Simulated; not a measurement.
# Ti(OH)2Cl2 (Cl₂H₂O₂Ti): single points with varied inputs

How do the results and run time of Ti(OH)2Cl2 (Cl₂H₂O₂Ti) respond when the settings are drawn wide?

Method: the settings change from run to run; program: unnamed code, Gaussian basis.

## (1) The relaxed structure

The geometry comes from an earlier relaxation with r2SCAN-D4/def2-SVP; it is a stationary point, not always the lowest conformer.

7 atoms, charge 0, spin multiplicity 1.

Atoms are counted from 1 here; the program's logs count them from 0.

Bond lengths: Ti1–O2 1.755 Å, Ti1–O4 1.765 Å, Ti1–Cl6 2.205 Å, Ti1–Cl7 2.205 Å, O2–H3 0.965 Å, O4–H5 0.967 Å. Angles: O2–Ti1–O4 108.5°, O2–Ti1–Cl6 109.0°, O2–Ti1–Cl7 108.9°, O4–Ti1–Cl6 110.3°, O4–Ti1–Cl7 110.3°, Cl6–Ti1–Cl7 109.8°, Ti1–O2–H3 141.4°, Ti1–O4–H5 131.4°.

## (2) r2SCAN/6-31G*

This run has multiplicity 3, restricted open-shell orbitals, coordinates scaled by 1.05, finite nuclei, the search for lower states set to full.

Input file in.yaml:

```yaml
crystal:
  periodic: [false, false, false]
  atoms:
    - {symbol: Ti, position_ang: [-0.271425, 0.017456, -0.290834]}
    - {symbol: O, position_ang: [0.010387, -0.087292, 1.527507]}
    - {symbol: H, position_ang: [-0.492982, -0.149742, 2.405123]}
    - {symbol: O, position_ang: [1.375348, 0.073591, -1.139378]}
    - {symbol: H, position_ang: [2.321318, 0.054974, -0.771721]}
    - {symbol: Cl, position_ang: [-1.479422, 1.937201, -0.756399]}
    - {symbol: Cl, position_ang: [-1.463224, -1.846188, -0.974309]}
basis:
  gaussian: {orbitals: "6-31G*", nuclear_model: gaussian}
magnetization: {spin_polarized: false, initial_magnetization: 2}
hamiltonian: {xc: {name: r2SCAN}}
scf: {lower_state_search: full}
output: {forces: true}
```

Command:

```console
$ dft run in.yaml --threads 4 --pin off --events-out ev --progress --plain --max-ram 3916MiB
```

What it wrote, cut to the lines that bear on the results:

```text
Functional definition: r2SCAN
  name "r2SCAN"
  cite "Furness, Kaplan, Ning, Perdew & Sun, J. Phys. Chem. Lett. 11, 8208 (2020) doi:10.1021/acs.jpclett.0c02405"
  cite "Furness, Kaplan, Ning, Perdew & Sun, J. Phys. Chem. Lett. 11, 9248 (2020) doi:10.1021/acs.jpclett.0c03077"
  parent r2scan
[...]
1222 factors; their error is unknown
[...]
mean field -52282.98099612 eV, -1921.3641129301 hartree, gradient 2.8e-6 eV, S^2 2.000000; 20 other end points of the search recorded, 0 dependent functions left out
[...]
reference -52282.98103727 eV, -1921.3641144422 hartree; 38, 36 occupied and 70, 72 virtual orbitals, 1222 factors
Total energy: -52282.98103727 eV, -1921.3641144422 hartree
Atom 0 at    -0.271425     0.017456    -0.290834 Å, force     1.433648    -0.037110     0.798176 eV/Å
Atom 1 at     0.010387    -0.087292     1.527507 Å, force    -1.089580    -0.107115     1.446713 eV/Å
Atom 2 at    -0.492982    -0.149742     2.405123 Å, force     0.752853     0.120437    -1.700016 eV/Å
Atom 3 at     1.375348     0.073591    -1.139378 Å, force     1.409500    -0.010724     0.262737 eV/Å
Atom 4 at     2.321318     0.054974    -0.771721 Å, force    -1.929356     0.024012    -0.546987 eV/Å
Atom 5 at    -1.479422     1.937201    -0.756399 Å, force    -0.290482     0.233616    -0.116675 eV/Å
Atom 6 at    -1.463224    -1.846188    -0.974309 Å, force    -0.286583    -0.223115    -0.143948 eV/Å
Dipole moment:     0.368783    -0.032031     0.525227 e Å
```

Run time: 90 s. Hardware: 4 threads of Arm Neoverse V2, shared host.

Largest force 2.006 eV/Å, dipole 3.09 D.

## (3) r2SCAN/def2-SVP

Set apart from the defaults: multiplicity 3, restricted open-shell orbitals, high accuracy.

Input file in.yaml:

```yaml
crystal:
  periodic: [false, false, false]
  atoms:
    - {symbol: Ti, position_ang: [-0.258500, 0.016624, -0.276985]}
    - {symbol: O, position_ang: [0.009893, -0.083136, 1.454768]}
    - {symbol: H, position_ang: [-0.469506, -0.142611, 2.290594]}
    - {symbol: O, position_ang: [1.309855, 0.070087, -1.085122]}
    - {symbol: H, position_ang: [2.210779, 0.052356, -0.734972]}
    - {symbol: Cl, position_ang: [-1.408974, 1.844953, -0.720380]}
    - {symbol: Cl, position_ang: [-1.393546, -1.758274, -0.927913]}
basis:
  gaussian: {orbitals: def2-SVP}
magnetization: {spin_polarized: false, initial_magnetization: 2}
hamiltonian: {xc: {name: r2SCAN}}
accuracy: high
output: {forces: true}
```

Launched as before.

What it wrote, cut to the lines that bear on the results:

```text
Functional definition: r2SCAN
  name "r2SCAN"
  cite "Furness, Kaplan, Ning, Perdew & Sun, J. Phys. Chem. Lett. 11, 8208 (2020) doi:10.1021/acs.jpclett.0c02405"
  cite "Furness, Kaplan, Ning, Perdew & Sun, J. Phys. Chem. Lett. 11, 9248 (2020) doi:10.1021/acs.jpclett.0c03077"
  parent r2scan
[...]
2284 factors; integrals over basis functions are off by at most 9.0e-9 eV
[...]
mean field -52271.89708308 eV, -1920.9567866389 hartree, gradient 2.6e-8 eV, S^2 2.000000; 12 other end points of the search recorded, 0 dependent functions left out
[...]
reference -52271.89709709 eV, -1920.9567871536 hartree; 38, 36 occupied and 67, 69 virtual orbitals, 2284 factors
Total energy: -52271.89709709 eV, -1920.9567871536 hartree
Atom 0 at    -0.258500     0.016624    -0.276985 Å, force     0.885424    -0.004289     0.279066 eV/Å
Atom 1 at     0.009893    -0.083136     1.454768 Å, force     0.051335    -0.124702     2.060366 eV/Å
Atom 2 at    -0.469506    -0.142611     2.290594 Å, force    -0.135086    -0.007936     0.164799 eV/Å
Atom 3 at     1.309855     0.070087    -1.085122 Å, force     1.666872     0.085434    -1.358478 eV/Å
Atom 4 at     2.210779     0.052356    -0.734972 Å, force    -0.023246    -0.001951     0.012870 eV/Å
Atom 5 at    -1.408974     1.844953    -0.720380 Å, force    -1.230166     1.585139    -0.489223 eV/Å
Atom 6 at    -1.393546    -1.758274    -0.927913 Å, force    -1.215133    -1.531695    -0.669399 eV/Å
Dipole moment:     0.250389    -0.027592     0.446664 e Å
```

It took 76 s on 4 threads of Arm Neoverse V2, shared host; peak memory 0.71 GiB.

Largest force 2.152 eV/Å, dipole 2.46 D.

## (4) B97M-V/aug-cc-pVDZ

in.yaml, as its differences from that of step 3:

```diff
@@ -11,6 +11,5 @@
 basis:
-  gaussian: {orbitals: def2-SVP}
-magnetization: {spin_polarized: false, initial_magnetization: 2}
-hamiltonian: {xc: {name: r2SCAN}}
-accuracy: high
+  gaussian: {orbitals: aug-cc-pVDZ}
+hamiltonian: {xc: {name: B97M-V}}
+scf: {omitted_lower_state_checks: [starts]}
 output: {forces: true}
```

The command is unchanged.

What it wrote, cut to the lines that bear on the results:

```text
Functional definition: B97M-V
  name "B97M-V"
  cite "Mardirossian & Head-Gordon, J. Chem. Phys. 142, 074111 (2015) doi:10.1063/1.4907719"
  cite "Becke, J. Chem. Phys. 107, 8554 (1997) doi:10.1063/1.475007"
  cite "Vydrov & Van Voorhis, J. Chem. Phys. 133, 244103 (2010) doi:10.1063/1.3521275"
  # Of w^i u^j: cxij and so on, Table III.
[...]
  gx(w, u) = cx00 + cx01*u + cx02*u^2 + (cx10 + cx11*u)*w
  gss(w, u) = css00 + css02*u^2 + css10*w + (css32*w^3 + css42*w^4)*u^2
  gos(w, u) = cos00 + cos01*u + cos03*u^3 + cos10*w + cos32*w^3*u^2
[...]
      + integral(e_c_pw_mod_opposite_spin*gos(b97_w_opposite, b97_u_opposite)) + vv10(b, c)
[...]
1656 factors; their error is unknown
[...]
mean field -52282.68038929 eV, -1921.3530658330 hartree, gradient 1.6e-5 eV, S^2 0.000000; 0 other end points of the search recorded, 0 dependent functions left out
[...]
reference -52282.68052089 eV, -1921.3530706689 hartree; 37, 37 occupied and 140, 140 virtual orbitals, 1656 factors
Total energy: -52282.68052089 eV, -1921.3530706689 hartree
Atom 0 at    -0.258500     0.016624    -0.276985 Å, force    -0.384751     0.003174    -0.094177 eV/Å
Atom 1 at     0.009893    -0.083136     1.454768 Å, force    -0.072883    -0.050894     0.819568 eV/Å
Atom 2 at    -0.469506    -0.142611     2.290594 Å, force     0.167248     0.025687    -0.363601 eV/Å
Atom 3 at     1.309855     0.070087    -1.085122 Å, force     0.786800     0.010304    -0.125282 eV/Å
Atom 4 at     2.210779     0.052356    -0.734972 Å, force    -0.346806     0.006393    -0.128011 eV/Å
Atom 5 at    -1.408974     1.844953    -0.720380 Å, force    -0.075151     0.113048    -0.047426 eV/Å
Atom 6 at    -1.393546    -1.758274    -0.927913 Å, force    -0.074458    -0.107712    -0.061071 eV/Å
Dipole moment:     0.443133    -0.033375     0.544766 e Å
Checks for a lower state left out: starts
```

Wall time 13 s (4 threads of Arm Neoverse V2, shared host).

Largest force 0.824 eV/Å, dipole 3.38 D.

## (5) wB97/def2-TZVP

Set apart from the defaults: multiplicity 3.

in.yaml, as its differences from that of step 4:

```diff
@@ -11,5 +11,5 @@
 basis:
-  gaussian: {orbitals: aug-cc-pVDZ}
-hamiltonian: {xc: {name: B97M-V}}
+  gaussian: {orbitals: def2-TZVP}
+magnetization: {spin_polarized: true, initial_magnetization: 2}
+hamiltonian: {xc: {name: wB97}}
 scf: {omitted_lower_state_checks: [starts]}
-output: {forces: true}
```

Same command.

What it wrote, cut to the lines that bear on the results:

```text
Functional definition: wB97
  name "wB97"
  cite "Chai & Head-Gordon, J. Chem. Phys. 128, 084106 (2008) doi:10.1063/1.2834918"
  cite "Becke, J. Chem. Phys. 107, 8554 (1997) doi:10.1063/1.475007"
[...]
  # The coefficients of nought are those of the uniform gas.
[...]
      + integral(e_c_pw_opposite_spin*poly(b97_u_opposite, 1, cos1, cos2, cos3, cos4))
[...]
1315 factors; their error is unknown
352 factors; integrals over basis functions are off by at most 2.7e-5 eV
[...]
mean field -52291.51893799 eV, -1921.6778765066 hartree, gradient 7.5e-6 eV, S^2 2.012037; 0 other end points of the search recorded, 0 dependent functions left out
reference -52291.51892592 eV, -1921.6778760629 hartree; 38, 36 occupied and 155, 157 virtual orbitals, 1315 factors
Total energy: -52291.51892592 eV, -1921.6778760629 hartree
Checks for a lower state left out: starts
```

Wall time 47 s (4 threads of Arm Neoverse V2, shared host); peak memory 0.93 GiB.

⟨S²⟩ 2.012.

## (6) All runs side by side

| level | charge | multiplicity | geometry | functions | energy (eV) | time |
| --- | --- | --- | --- | --- | --- | --- |
| r2SCAN/6-31G* | 0 | 3 | scaled | 108 | -52282.981 | 90 s |
| r2SCAN/def2-SVP | 0 | 3 | relaxed | 105 | -52271.897 | 76 s |
| B97M-V/aug-cc-pVDZ | 0 | 1 | relaxed | 177 | -52282.681 | 13 s |
| wB97/def2-TZVP | 0 | 3 | relaxed | 193 | -52291.519 | 47 s |

## (7) Outcome

| quantity | value |
| --- | --- |
| runs | 4 |
| quickest | B97M-V/aug-cc-pVDZ, 13 s |
| slowest | r2SCAN/6-31G*, 90 s |

What this shows: The runs differ in state or geometry as well as level, so their energies can't be set against each other. r2SCAN/6-31G* took 7 times as long as B97M-V/aug-cc-pVDZ. The jobs differ in tasks and options as well as level. At the r2SCAN-D4/def2-SVP geometry and in the same state, the sound runs without point charges leave forces up to 0.82 eV/Å (B97M-V/aug-cc-pVDZ).
